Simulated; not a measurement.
**C₂H₉InSe: trial inputs and their diagnosis**

Aim: try 4 inputs for C₂H₉InSe as typed, read how each ends, and find what has to change.

Program: an electronic-structure code, Gaussian basis. Level of theory: the settings change from run to run. These are calculated values, not measurements.

### 1 The molecule

The geometry comes from an earlier relaxation with PBE0-D4 in a triple-zeta def2 set; it is a stationary point, not always the lowest conformer. In takes a core potential in def2 sets; no spin-orbit term is included.

SMILES `[CH3][InH-]([CH3])[SeH2+]`, 13 atoms, charge 0, spin multiplicity 1.

Atoms are counted from 1 here; the program's logs count them from 0.

Bond lengths: C1–In2 2.168 Å, C1–H5 1.092 Å, C1–H6 1.091 Å, C1–H7 1.093 Å, In2–C3 2.170 Å, In2–Se4 3.009 Å, In2–H8 1.741 Å, C3–H9 1.093 Å, C3–H10 1.092 Å, C3–H11 1.092 Å, Se4–H12 1.468 Å, Se4–H13 1.468 Å. Angles: In2–C1–H5 111.2°, In2–C1–H6 111.3°, In2–C1–H7 109.7°, H5–C1–H6 108.9°, H5–C1–H7 107.8°, H6–C1–H7 107.8°, C1–In2–C3 119.3°, C1–In2–Se4 94.7°, C1–In2–H8 119.8°, C3–In2–Se4 95.5°, C3–In2–H8 119.2°, Se4–In2–H8 92.6°, In2–C3–H9 109.9°, In2–C3–H10 111.1°, In2–C3–H11 111.4°, H9–C3–H10 107.8°, H9–C3–H11 107.7°, H10–C3–H11 108.9° and more.

### 2 Input 1

in.yaml

```yaml
crystal:
  periodic: [false, false, false]
  atoms:
    - {symbol: C, position_ang: [-1.374118, 1.634889, -0.805290]}
    - {symbol: In, position_ang: [-0.563399, -0.482036, -0.594483]}
    - {symbol: C, position_ang: [1.678329, -0.842273, -0.785492]}
    - {symbol: Se, position_ang: [-0.598975, -0.460483, 2.564900]}
    - {symbol: H, position_ang: [-0.639156, 2.404892, -0.379773]}
    - {symbol: H, position_ang: [-2.382368, 1.748995, -0.272773]}
    - {symbol: H, position_ang: [-1.534561, 1.879315, -1.914936]}
    - {symbol: H, position_ang: [-1.706413, -1.905539, -0.678979]}
    - {symbol: H, position_ang: [1.967191, -0.924064, -1.893183]}
    - {symbol: H, position_ang: [2.275777, 0.024487, -0.331098]}
    - {symbol: H, position_ang: [1.989587, -1.817981, -0.270757]}
    - {symbol: H, position_ang: [0.261624, -1.733754, 2.683597]}
    - {symbol: H, position_ang: [0.647901, 0.437225, 2.693914]}
basis:
  gaussian: {orbitals: def2-TZVPP, fitting: {mean_field: cc-pVTZ-jkfit}}
magnetization: {spin_polarized: true, initial_magnetization: 0}
hamiltonian: {xc: {name: PBE-QIDH}}
accuracy: high
```

Command:

```bash
$ dft run in.yaml --threads 4 --pin off --events-out ev --progress --plain --max-ram 11315MiB
```

Output:

```text
Functional definition: PBE-QIDH
  name "PBE-QIDH"
  cite "Brémond, Sancho-García, Pérez-Jiménez & Adamo, J. Chem. Phys. 141, 031101 (2014) doi:10.1063/1.4890314"
  cite "Perdew, Burke & Ernzerhof, Phys. Rev. Lett. 77, 3865 (1996) doi:10.1103/PhysRevLett.77.3865"
  parameter a = 3^(-1/3)
  parameter c = 1/3
  exchange = (1 - a)*pbe_x + a*exact_x
  correlation = (1 - c)*pbe_c + c*(mp2_os + mp2_ss)
Error: <dir> the basis set cc-pVTZ-JKFIT has no functions for In
```

It took 0.1 s on 4 threads of Arm Neoverse V1, shared host.

**Diagnosis.** Refused before any calculation. The fitting set named has no entry for an element of this molecule. Cure: leave the fitting key out, or name a set that covers all elements and suits the basis. Its coordinates are also moved off the relaxed structure.

### 3 Input 2

in.yaml

```yaml
crystal:
  periodic: [false, false, false]
  atoms:
    - {symbol: C, position_ang: [-2.851145, 3.507278, -1.811780]}
    - {symbol: In, position_ang: [-1.221082, -1.041465, -1.254388]}
    - {symbol: C, position_ang: [3.543691, -1.818267, -1.616299]}
    - {symbol: Se, position_ang: [-1.166439, -1.021466, 5.305296]}
    - {symbol: H, position_ang: [-1.347102, 5.155697, -0.739768]}
    - {symbol: H, position_ang: [-4.979566, 3.609210, -0.614567]}
    - {symbol: H, position_ang: [-3.169084, 3.949915, -4.052284]}
    - {symbol: H, position_ang: [-3.543369, -4.036378, -1.338053]}
    - {symbol: H, position_ang: [4.047686, -1.951313, -3.944606]}
    - {symbol: H, position_ang: [4.878675, 0.033828, -0.655857]}
    - {symbol: H, position_ang: [4.173889, -3.773764, -0.597829]}
    - {symbol: H, position_ang: [0.559472, -3.666582, 5.642390]}
    - {symbol: H, position_ang: [1.292511, 0.922590, 5.667119]}
basis:
  gaussian: {orbitals: ANO-RCC-VTZP}
hamiltonian: {xc: {name: BHLYP}, dispersion: d3bj}
accuracy: high
```

Same command.

Output:

```text
Functional definition: BHLYP
  name "BHLYP"
  cite "Becke, J. Chem. Phys. 98, 1372 (1993) doi:10.1063/1.464304"
  cite "Becke, Phys. Rev. A 38, 3098 (1988) doi:10.1103/PhysRevA.38.3098"
  cite "Lee, Yang & Parr, Phys. Rev. B 37, 785 (1988) doi:10.1103/PhysRevB.37.785"
  parameter a = 0.5
  exchange = (1 - a)*b88_x + a*exact_x
  correlation = lyp_c
5210 factors; integrals over basis functions are off by at most 4.9e-9 eV
mean field evaluation 1: about -228306.4896 eV, gradient 3.2e1 eV
mean field evaluation 2: about -228206.2623 eV, gradient 9.8e1 eV
mean field evaluation 4: about -228308.4704 eV, gradient 4.0e1 eV
mean field evaluation 8: about -228309.6910 eV, gradient 3.4e1 eV
mean field evaluation 16: about -228320.0881 eV, gradient 2.9e-3 eV
Error: SIGTERM received: run cancelled behind 23 evaluations of the mean field
```

Run time: 91 s. Hardware: 4 threads of Arm Neoverse V1, shared host.

**Diagnosis.** Time ran out. The geometry is stretched to more than twice its size. The shortest distance is 2.29 Å (C3–H11), against 1.09 Å in the relaxed molecule. Its coordinates are also moved off the relaxed structure (shortest distance 2.29 Å, against 1.09 Å), and have to be restored too. To mend it, use the relaxed coordinates.

### 4 Input 3

in.yaml

```yaml
crystal:
  periodic: [false, false, false]
  atoms:
    - {symbol: C, position_ang: [-1.308684, 1.557037, -0.766943]}
    - {symbol: In, position_ang: [-0.536571, -0.459082, -0.566174]}
    - {symbol: C, position_ang: [1.598408, -0.802165, -0.748088]}
    - {symbol: Se, position_ang: [-0.570452, -0.438556, 2.442762]}
    - {symbol: H, position_ang: [-0.608720, 2.290373, -0.361688]}
    - {symbol: H, position_ang: [-2.268922, 1.665710, -0.259784]}
    - {symbol: H, position_ang: [-1.461487, 1.789824, -1.823749]}
    - {symbol: H, position_ang: [-1.625156, -1.814799, -0.646647]}
    - {symbol: H, position_ang: [1.873516, -0.880061, -1.803032]}
    - {symbol: H, position_ang: [2.167407, 0.023321, -0.315332]}
    - {symbol: H, position_ang: [1.894844, -1.731411, -0.257864]}
    - {symbol: H, position_ang: [0.249166, -1.651194, 2.555807]}
    - {symbol: H, position_ang: [0.617048, 0.416404, 2.565632]}
basis:
  gaussian: {orbitals: cc-pVTZ-PP, final_grid: {core_spheres: 20, valence_spheres: 16, degree: 47}}
total_charge: -1
magnetization: {spin_polarized: true, initial_magnetization: 1}
hamiltonian: {xc: {name: SPW92}}
```

Same command.

Output:

```text
Functional definition: SPW92
  name "SPW92"
  cite "Dirac, Proc. Camb. Phil. Soc. 26, 376 (1930) doi:10.1017/S0305004100016108"
  cite "Slater, Phys. Rev. 81, 385 (1951) doi:10.1103/PhysRev.81.385"
  cite "Perdew & Wang, Phys. Rev. B 45, 13244 (1992) doi:10.1103/PhysRevB.45.13244"
  exchange = slater_x
  correlation = pw_c
Error: <dir> the basis set cc-pVTZ-PP has no functions for C
```

Wall time 0.05 s (4 threads of Arm Neoverse V1, shared host).

**Diagnosis.** Refused before any calculation. The basis set is misnamed or doesn't suit the job. It also asks for charge -1 and multiplicity 2, another species or state than the molecule above. Fix: name an orbital basis set that the library holds for every element here, and set charge and spin to those of the species named.

### 5 Input 4

in.yaml

```yaml
crystal:
  periodic: [false, false, false]
  atoms:
    - {symbol: C, position_ang: [-3.341863, 3.657113, -1.598992]}
    - {symbol: In, position_ang: [-1.983043, -1.298980, -0.607505]}
    - {symbol: C, position_ang: [3.415102, -1.887125, -1.811990]}
    - {symbol: Se, position_ang: [-1.204898, -0.747642, 5.310378]}
    - {symbol: H, position_ang: [-1.479929, 4.851987, -1.007862]}
    - {symbol: H, position_ang: [-5.276104, 4.046479, -0.019636]}
    - {symbol: H, position_ang: [-3.708647, 4.208318, -3.598571]}
    - {symbol: H, position_ang: [-3.088719, -3.639005, -1.919075]}
    - {symbol: H, position_ang: [3.622921, -2.321508, -3.540593]}
    - {symbol: H, position_ang: [4.187284, 0.298976, -1.226670]}
    - {symbol: H, position_ang: [4.059467, -3.537449, -0.733465]}
    - {symbol: H, position_ang: [0.358154, -3.755720, 5.398485]}
    - {symbol: H, position_ang: [1.682778, 0.770225, 5.756780]}
basis:
  gaussian: {orbitals: def2-SVP, fitting: {mean_field: def2-universal-jkfit}}
total_charge: 1
magnetization: {spin_polarized: true, initial_magnetization: 1}
hamiltonian: {xc: {name: wB97M-V}}
```

The command is unchanged.

Output:

```text
Functional definition: wB97M-V
  name "wB97M-V"
  cite "Mardirossian & Head-Gordon, J. Chem. Phys. 144, 214110 (2016) doi:10.1063/1.4952647"
  cite "Becke, J. Chem. Phys. 107, 8554 (1997) doi:10.1063/1.475007"
  cite "Vydrov & Van Voorhis, J. Chem. Phys. 133, 244103 (2010) doi:10.1063/1.3521275"
  # Of w^i u^j: cxij and so on, Table III.
  parameter omega = 0.3/bohr
  parameter cx = 0.15
  parameter cx01 = 1.007
  parameter cx10 = 0.259
  parameter css00 = 0.443
  parameter css04 = -1.437
  parameter css10 = -4.535
  parameter css20 = -3.390
  parameter css43 = 4.278
  parameter cos00 = 1.000
  parameter cos10 = 1.358
  parameter cos20 = 2.924
  parameter cos21 = -8.812
  parameter cos60 = -1.390
  parameter cos61 = 9.142
  parameter b = 6.0
  parameter c = 0.01
  gx(w, u) = 1 - cx + cx01*u + cx10*w
  gss(w, u) = css00 + css04*u^4 + css10*w + css20*w^2 + css43*w^4*u^3
  gos(w, u) = cos00 + cos10*w + (cos20 + cos21*u)*w^2 + (cos60 + cos61*u)*w^6
  exchange = spin_sum(e_x_unif_sr(omega)*gx(b97_w, b97_u_x)) + cx*exact_x_sr(omega) + exact_x_lr(omega)
  correlation = spin_sum(e_c_pw_mod_same_spin*gss(b97_w, b97_u_same))
      + integral(e_c_pw_mod_opposite_spin*gos(b97_w_opposite, b97_u_opposite)) + vv10(b, c)
796 factors; integrals over basis functions are off by at most 6.8e-1 eV
796 factors; integrals over basis functions are off by at most 1.5e-5 eV
mean field evaluation 1: about -72651.4525 eV, gradient 3.4e1 eV
mean field evaluation 2: about -72432.0365 eV, gradient 8.6e1 eV
mean field evaluation 4: about -72548.3356 eV, gradient 4.4e1 eV
mean field evaluation 8: about -72679.2073 eV, gradient 5.7e0 eV
mean field evaluation 16: about -72683.5500 eV, gradient 2.2e-3 eV
mean field evaluation 32: about -72679.9493 eV, gradient 1.2e1 eV
mean field evaluation 64: about -72683.1026 eV, gradient 9.6e-1 eV
Error: SIGTERM received: run cancelled behind 95 evaluations of the mean field
```

Wall time 91 s (4 threads of Arm Neoverse V1, shared host).

What is wrong: Time ran out. The geometry is stretched to more than twice its size. The shortest distance is 1.79 Å (C3–H9), against 1.09 Å in the relaxed molecule. It also asks for charge 1 and multiplicity 2, another species or state than the molecule above. Its coordinates are also moved off the relaxed structure (shortest distance 1.79 Å, against 1.09 Å), and have to be restored too. Cure: use the relaxed coordinates, and set charge and spin to those of the species named.

### 6 Summary

```csv
input,level,ended,cause,time
1,PBE-QIDH/def2-TZVPP,refused,the fitting set named has no entry for an element of this molecule,0.1 s
2,BHLYP/ANO-RCC-VTZP,timeout,the geometry is stretched to more than twice its size,91 s
3,SPW92/cc-pVTZ-PP,refused,the basis set is misnamed or doesn't suit the job,0.05 s
4,wB97M-V/def2-SVP,timeout,the geometry is stretched to more than twice its size,91 s
```

**Reading.** 2 refused, 2 timeout. A refusal costs next to no computing time.
